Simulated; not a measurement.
# FH₄InO₂Si: single points with varied inputs, part 2 of 2

Gaussian basis; the settings change from run to run.

## (7) PBE0/def2-TZVPP

Set apart from the defaults: charge +1, multiplicity 2, D3(BJ) dispersion.

Input file in.yaml:

```yaml
crystal:
  periodic: [false, false, false]
  atoms:
    - {symbol: O, position_ang: [-2.484880, 1.874094, 0.672455]}
    - {symbol: In, position_ang: [-0.721718, 1.048249, 0.498901]}
    - {symbol: F, position_ang: [0.793243, 1.953163, 1.318227]}
    - {symbol: O, position_ang: [-0.343325, -0.619017, -0.430619]}
    - {symbol: Si, position_ang: [0.991392, -1.520386, -0.732579]}
    - {symbol: H, position_ang: [-2.434837, 2.694060, 1.172982]}
    - {symbol: H, position_ang: [2.000325, -0.745007, -1.506187]}
    - {symbol: H, position_ang: [0.572990, -2.704382, -1.526190]}
    - {symbol: H, position_ang: [1.626808, -1.980764, 0.533019]}
basis:
  gaussian: {orbitals: def2-TZVPP}
total_charge: 1
magnetization: {spin_polarized: true, initial_magnetization: 1}
hamiltonian: {xc: {name: PBE0}, dispersion: d3bj}
output: {forces: true}
```

The run is started by

```console
$ dft run in.yaml --threads 4 --pin off --events-out ev --progress --plain --max-ram 10444MiB
```

The log of the run (excerpt; [...] marks lines left out):

```text
Functional definition: PBE0
  name "PBE0"
  cite "Adamo & Barone, J. Chem. Phys. 110, 6158 (1999) doi:10.1063/1.478522"
  cite "Perdew, Burke & Ernzerhof, Phys. Rev. Lett. 77, 3865 (1996) doi:10.1103/PhysRevLett.77.3865"
  parent pbe
[...]
1466 factors; their error is unknown
[...]
mean field -19912.36182478 eV, -731.7657999772 hartree, gradient 6.6e-6 eV, S^2 0.763848; 7 other end points of the search recorded, 0 dependent functions left out
[...]
reference -19912.36187171 eV, -731.7658017018 hartree; 32, 31 occupied and 209, 210 virtual orbitals, 1466 factors
Total energy: -19912.50706749 eV, -731.7711375481 hartree
Atom 0 at    -2.484880     1.874094     0.672455 Å, force    -0.098963    -0.262217    -0.176949 eV/Å
Atom 1 at    -0.721718     1.048249     0.498901 Å, force     0.283251     1.593897     1.004564 eV/Å
Atom 2 at     0.793243     1.953163     1.318227 Å, force    -0.478790    -0.513533    -0.395380 eV/Å
Atom 3 at    -0.343325    -0.619017    -0.430619 Å, force     0.504826    -0.611765    -0.255604 eV/Å
Atom 4 at     0.991392    -1.520386    -0.732579 Å, force    -0.741228    -1.538923    -1.131848 eV/Å
Atom 5 at    -2.434837     2.694060     1.172982 Å, force    -0.114303     0.278819     0.147784 eV/Å
Atom 6 at     2.000325    -0.745007    -1.506187 Å, force     0.343226     0.563534     0.094304 eV/Å
Atom 7 at     0.572990    -2.704382    -1.526190 Å, force     0.040245     0.212762     0.151219 eV/Å
Atom 8 at     1.626808    -1.980764     0.533019 Å, force     0.261735     0.277426     0.561911 eV/Å
Dipole moment:     0.227294    -0.704625    -0.378664 e Å
```

Run time: 33 s. Hardware: 4 threads of AMD EPYC 7B13, shared host; peak memory 1.3 GiB.

Largest force 2.049 eV/Å, ⟨S²⟩ 0.764.

## (8) wB97/def2-mTZVP

Options: unrestricted orbitals, the search for lower states set to full.

Changes to in.yaml since step 7:

```diff
@@ -13,6 +13,6 @@
 basis:
-  gaussian: {orbitals: def2-TZVPP}
-total_charge: 1
-magnetization: {spin_polarized: true, initial_magnetization: 1}
-hamiltonian: {xc: {name: PBE0}, dispersion: d3bj}
+  gaussian: {orbitals: def2-mTZVP}
+magnetization: {spin_polarized: true, initial_magnetization: 0}
+hamiltonian: {xc: {name: wB97}}
+scf: {lower_state_search: full}
 output: {forces: true}
```

The command is unchanged.

The log of the run (excerpt; [...] marks lines left out):

```text
Functional definition: wB97
  name "wB97"
  cite "Chai & Head-Gordon, J. Chem. Phys. 128, 084106 (2008) doi:10.1063/1.2834918"
  cite "Becke, J. Chem. Phys. 107, 8554 (1997) doi:10.1063/1.475007"
[...]
  # The coefficients of nought are those of the uniform gas.
[...]
      + integral(e_c_pw_opposite_spin*poly(b97_u_opposite, 1, cos1, cos2, cos3, cos4))
1201 factors; their error is unknown
490 factors; integrals over basis functions are off by at most 2.3e-5 eV
[...]
mean field -19932.43390716 eV, -732.5034353992 hartree, gradient 5.3e-5 eV, S^2 0.000000; 0 other end points of the search recorded, 0 dependent functions left out
[...]
reference -19932.43388839 eV, -732.5034347092 hartree; 32, 32 occupied and 105, 105 virtual orbitals, 1201 factors
Total energy: -19932.43388839 eV, -732.5034347092 hartree
Atom 0 at    -2.484880     1.874094     0.672455 Å, force    -0.140746    -0.055002    -0.059042 eV/Å
Atom 1 at    -0.721718     1.048249     0.498901 Å, force    -0.148587    -0.095339    -0.082854 eV/Å
Atom 2 at     0.793243     1.953163     1.318227 Å, force     0.306730     0.178357     0.162434 eV/Å
Atom 3 at    -0.343325    -0.619017    -0.430619 Å, force    -0.277670     0.068447    -0.009781 eV/Å
Atom 4 at     0.991392    -1.520386    -0.732579 Å, force     0.362127    -0.315818    -0.122823 eV/Å
Atom 5 at    -2.434837     2.694060     1.172982 Å, force    -0.071524     0.175246     0.092031 eV/Å
Atom 6 at     2.000325    -0.745007    -1.506187 Å, force    -0.050053    -0.044289     0.042886 eV/Å
Atom 7 at     0.572990    -2.704382    -1.526190 Å, force     0.048205     0.063910     0.046393 eV/Å
Atom 8 at     1.626808    -1.980764     0.533019 Å, force    -0.028482     0.024488    -0.069244 eV/Å
Dipole moment:    -0.183294     0.093160     0.021438 e Å
```

Run time: 8 s. Hardware: 4 threads of AMD EPYC 7B13, shared host.

Largest force 0.496 eV/Å, dipole 0.99 D, ⟨S²⟩ 0.000.

## (9) PBE0-DH/def2-SVP

Changes to in.yaml since step 8:

```diff
@@ -13,6 +13,4 @@
 basis:
-  gaussian: {orbitals: def2-mTZVP}
-magnetization: {spin_polarized: true, initial_magnetization: 0}
-hamiltonian: {xc: {name: wB97}}
-scf: {lower_state_search: full}
+  gaussian: {orbitals: def2-SVP}
+hamiltonian: {xc: {name: PBE0-DH}}
 output: {forces: true}
```

The command is unchanged.

The log of the run (excerpt; [...] marks lines left out):

```text
Functional definition: PBE0-DH
  name "PBE0-DH"
  cite "Brémond & Adamo, J. Chem. Phys. 135, 024106 (2011) doi:10.1063/1.3604569"
  cite "Perdew, Burke & Ernzerhof, Phys. Rev. Lett. 77, 3865 (1996) doi:10.1103/PhysRevLett.77.3865"
[...]
1092 factors; integrals over basis functions are off by at most 1.1e-3 eV
[...]
mean field -19903.79701702 eV, -731.4510490974 hartree, gradient 5.0e-6 eV, S^2 0.000000; 0 other end points of the search recorded, 0 dependent functions left out
12 core orbitals not correlated: weight in the atoms' cores, before any rotation towards them, 1.000 or more for the frozen orbitals, at most 0.000 for the correlated occupied ones
reference -19903.79704397 eV, -731.4510500876 hartree; 20, 20 occupied and 74, 74 virtual orbitals, 1092 factors
second order -25.47068189 eV of doubles, -0.00000000 eV of singles
[...]
Total energy: -19906.98087920 eV, -731.5680538744 hartree
Atom 0 at    -2.484880     1.874094     0.672455 Å, force    -0.209300     0.166196     0.061059 eV/Å
Atom 1 at    -0.721718     1.048249     0.498901 Å, force     0.056426     0.119720     0.083678 eV/Å
Atom 2 at     0.793243     1.953163     1.318227 Å, force     0.093346     0.049498     0.046271 eV/Å
Atom 3 at    -0.343325    -0.619017    -0.430619 Å, force    -0.296693     0.071976    -0.011184 eV/Å
Atom 4 at     0.991392    -1.520386    -0.732579 Å, force     0.283920    -0.309808    -0.133039 eV/Å
Atom 5 at    -2.434837     2.694060     1.172982 Å, force    -0.037907    -0.052174    -0.038178 eV/Å
Atom 6 at     2.000325    -0.745007    -1.506187 Å, force     0.028880    -0.009460    -0.010218 eV/Å
Atom 7 at     0.572990    -2.704382    -1.526190 Å, force     0.053952    -0.018762    -0.002690 eV/Å
Atom 8 at     1.626808    -1.980764     0.533019 Å, force     0.027377    -0.017187     0.004302 eV/Å
Dipole moment:    -0.172087     0.151705     0.058456 e Å
```

It took 4.2 s on 4 threads of AMD EPYC 7B13, shared host.

Largest force 0.441 eV/Å, dipole 1.14 D.

## (10) HF/ANO-RCC-VTZP

Options: unrestricted orbitals, atoms shaken by 0.15 Å, a point charge of 0.50 e beside it.

Input file in.yaml:

```yaml
crystal:
  periodic: [false, false, false]
  atoms:
    - {symbol: O, position_ang: [-2.397372, 2.077118, 0.759216]}
    - {symbol: In, position_ang: [-0.585221, 0.873011, 0.595705]}
    - {symbol: F, position_ang: [0.779712, 2.109397, 1.526619]}
    - {symbol: O, position_ang: [-0.320659, -0.590049, -0.622629]}
    - {symbol: Si, position_ang: [1.224666, -1.190057, -0.811878]}
    - {symbol: H, position_ang: [-2.275970, 2.432439, 1.160063]}
    - {symbol: H, position_ang: [1.999452, -0.825163, -1.431986]}
    - {symbol: H, position_ang: [0.558745, -2.640594, -1.628366]}
    - {symbol: H, position_ang: [1.564438, -2.082654, 0.477264]}
basis:
  gaussian: {orbitals: ANO-RCC-VTZP, point_charges: [{charge: 0.50, position_ang: [5.277, 0.866, 0.566]}]}
magnetization: {spin_polarized: true, initial_magnetization: 0}
hamiltonian: {xc: {name: HF}}
output: {forces: true}
```

Same command.

The log of the run (excerpt; [...] marks lines left out):

```text
Functional definition: HF
  name "HF"
  cite "Fock, Z. Phys. 61, 126 (1930) doi:10.1007/BF01340294"
  parent pbe
[...]
1622 factors; integrals over basis functions are off by at most 8.4e-4 eV
[...]
mean field -174667.98429406 eV, -6418.9300285945 hartree, gradient 1.7e-5 eV, S^2 0.000000; 0 other end points of the search recorded, 0 dependent functions left out
[...]
reference -174667.98429406 eV, -6418.9300285945 hartree; 46, 46 occupied and 202, 202 virtual orbitals, 1622 factors
Total energy: -174667.98429406 eV, -6418.9300285945 hartree
Relativity: scalar
Atom 0 at    -2.397372     2.077118     0.759216 Å, force   -22.373345   -78.101053   -85.380268 eV/Å
Atom 1 at    -0.585221     0.873011     0.595705 Å, force    -2.607888     4.324109     1.316967 eV/Å
Atom 2 at     0.779712     2.109397     1.526619 Å, force    -1.169952    -1.833899    -1.123248 eV/Å
Atom 3 at    -0.320659    -0.590049    -0.622629 Å, force     2.464573     1.183429     0.486650 eV/Å
Atom 4 at     1.224666    -1.190057    -0.811878 Å, force   -19.440210   -14.779302    11.565273 eV/Å
Atom 5 at    -2.275970     2.432439     1.160063 Å, force    25.190166    76.176250    85.346531 eV/Å
Atom 6 at     1.999452    -0.825163    -1.431986 Å, force    15.850119     8.690029   -12.078138 eV/Å
Atom 7 at     0.558745    -2.640594    -1.628366 Å, force     1.744717     2.302217     0.825985 eV/Å
Atom 8 at     1.564438    -2.082654     0.477264 Å, force     0.311518     1.996211    -1.002594 eV/Å
Dipole moment:     0.285387    -0.293604     0.026772 e Å
```

It took 32 s on 4 threads of AMD EPYC 7B13, shared host; peak memory 1.2 GiB.

Largest force 117.856 eV/Å, dipole 1.97 D, ⟨S²⟩ 0.000.

## (11) The runs in one table

```csv
level,charge,multiplicity,geometry,functions,energy (eV),time
r2SCAN0/def2-TZVPD,0,1,relaxed,255,-19929.609,5.5 s
wB97/def2-SVPD,0,1,"relaxed, point charge",157,-19922.241,3.1 s
B2PLYP/def2-TZVPP,0,1,scaled,241,-19920.061,15 s
rPW86-PBE/def2-TZVPP,0,1,relaxed,241,-19959.134,3.4 s
BHLYP/STO-3G,0,1,relaxed,55,-169262.602,1 s
PBE0/def2-TZVPP,1,2,relaxed,241,-19912.507,33 s
wB97/def2-mTZVP,0,1,relaxed,137,-19932.434,8 s
PBE0-DH/def2-SVP,0,1,relaxed,106,-19906.981,4.2 s
HF/ANO-RCC-VTZP,0,1,"shaken, point charge",248,-174667.984,32 s
```

## (12) Outcome

This closing draws on all 2 parts.

| quantity | value |
| --- | --- |
| runs | 9 |
| quickest | BHLYP/STO-3G, 1 s |
| slowest | PBE0/def2-TZVPP, 33 s |
| spread of total energies, same state and geometry | 149355.6 eV |
| dipole, same state and geometry | 0.82 to 1.17 D |

In words: Run time spans a factor of 33, from BHLYP/STO-3G to PBE0/def2-TZVPP. The jobs differ in tasks and options as well as level. The totals spread over 149356 eV; they can't be compared across methods or bases. At the PBE0-D4/def2-TZVP geometry and in the same state, the sound runs without point charges leave forces up to 3.74 eV/Å (BHLYP/STO-3G). At that geometry and state the dipole changes by 42 % between the lowest and highest value.
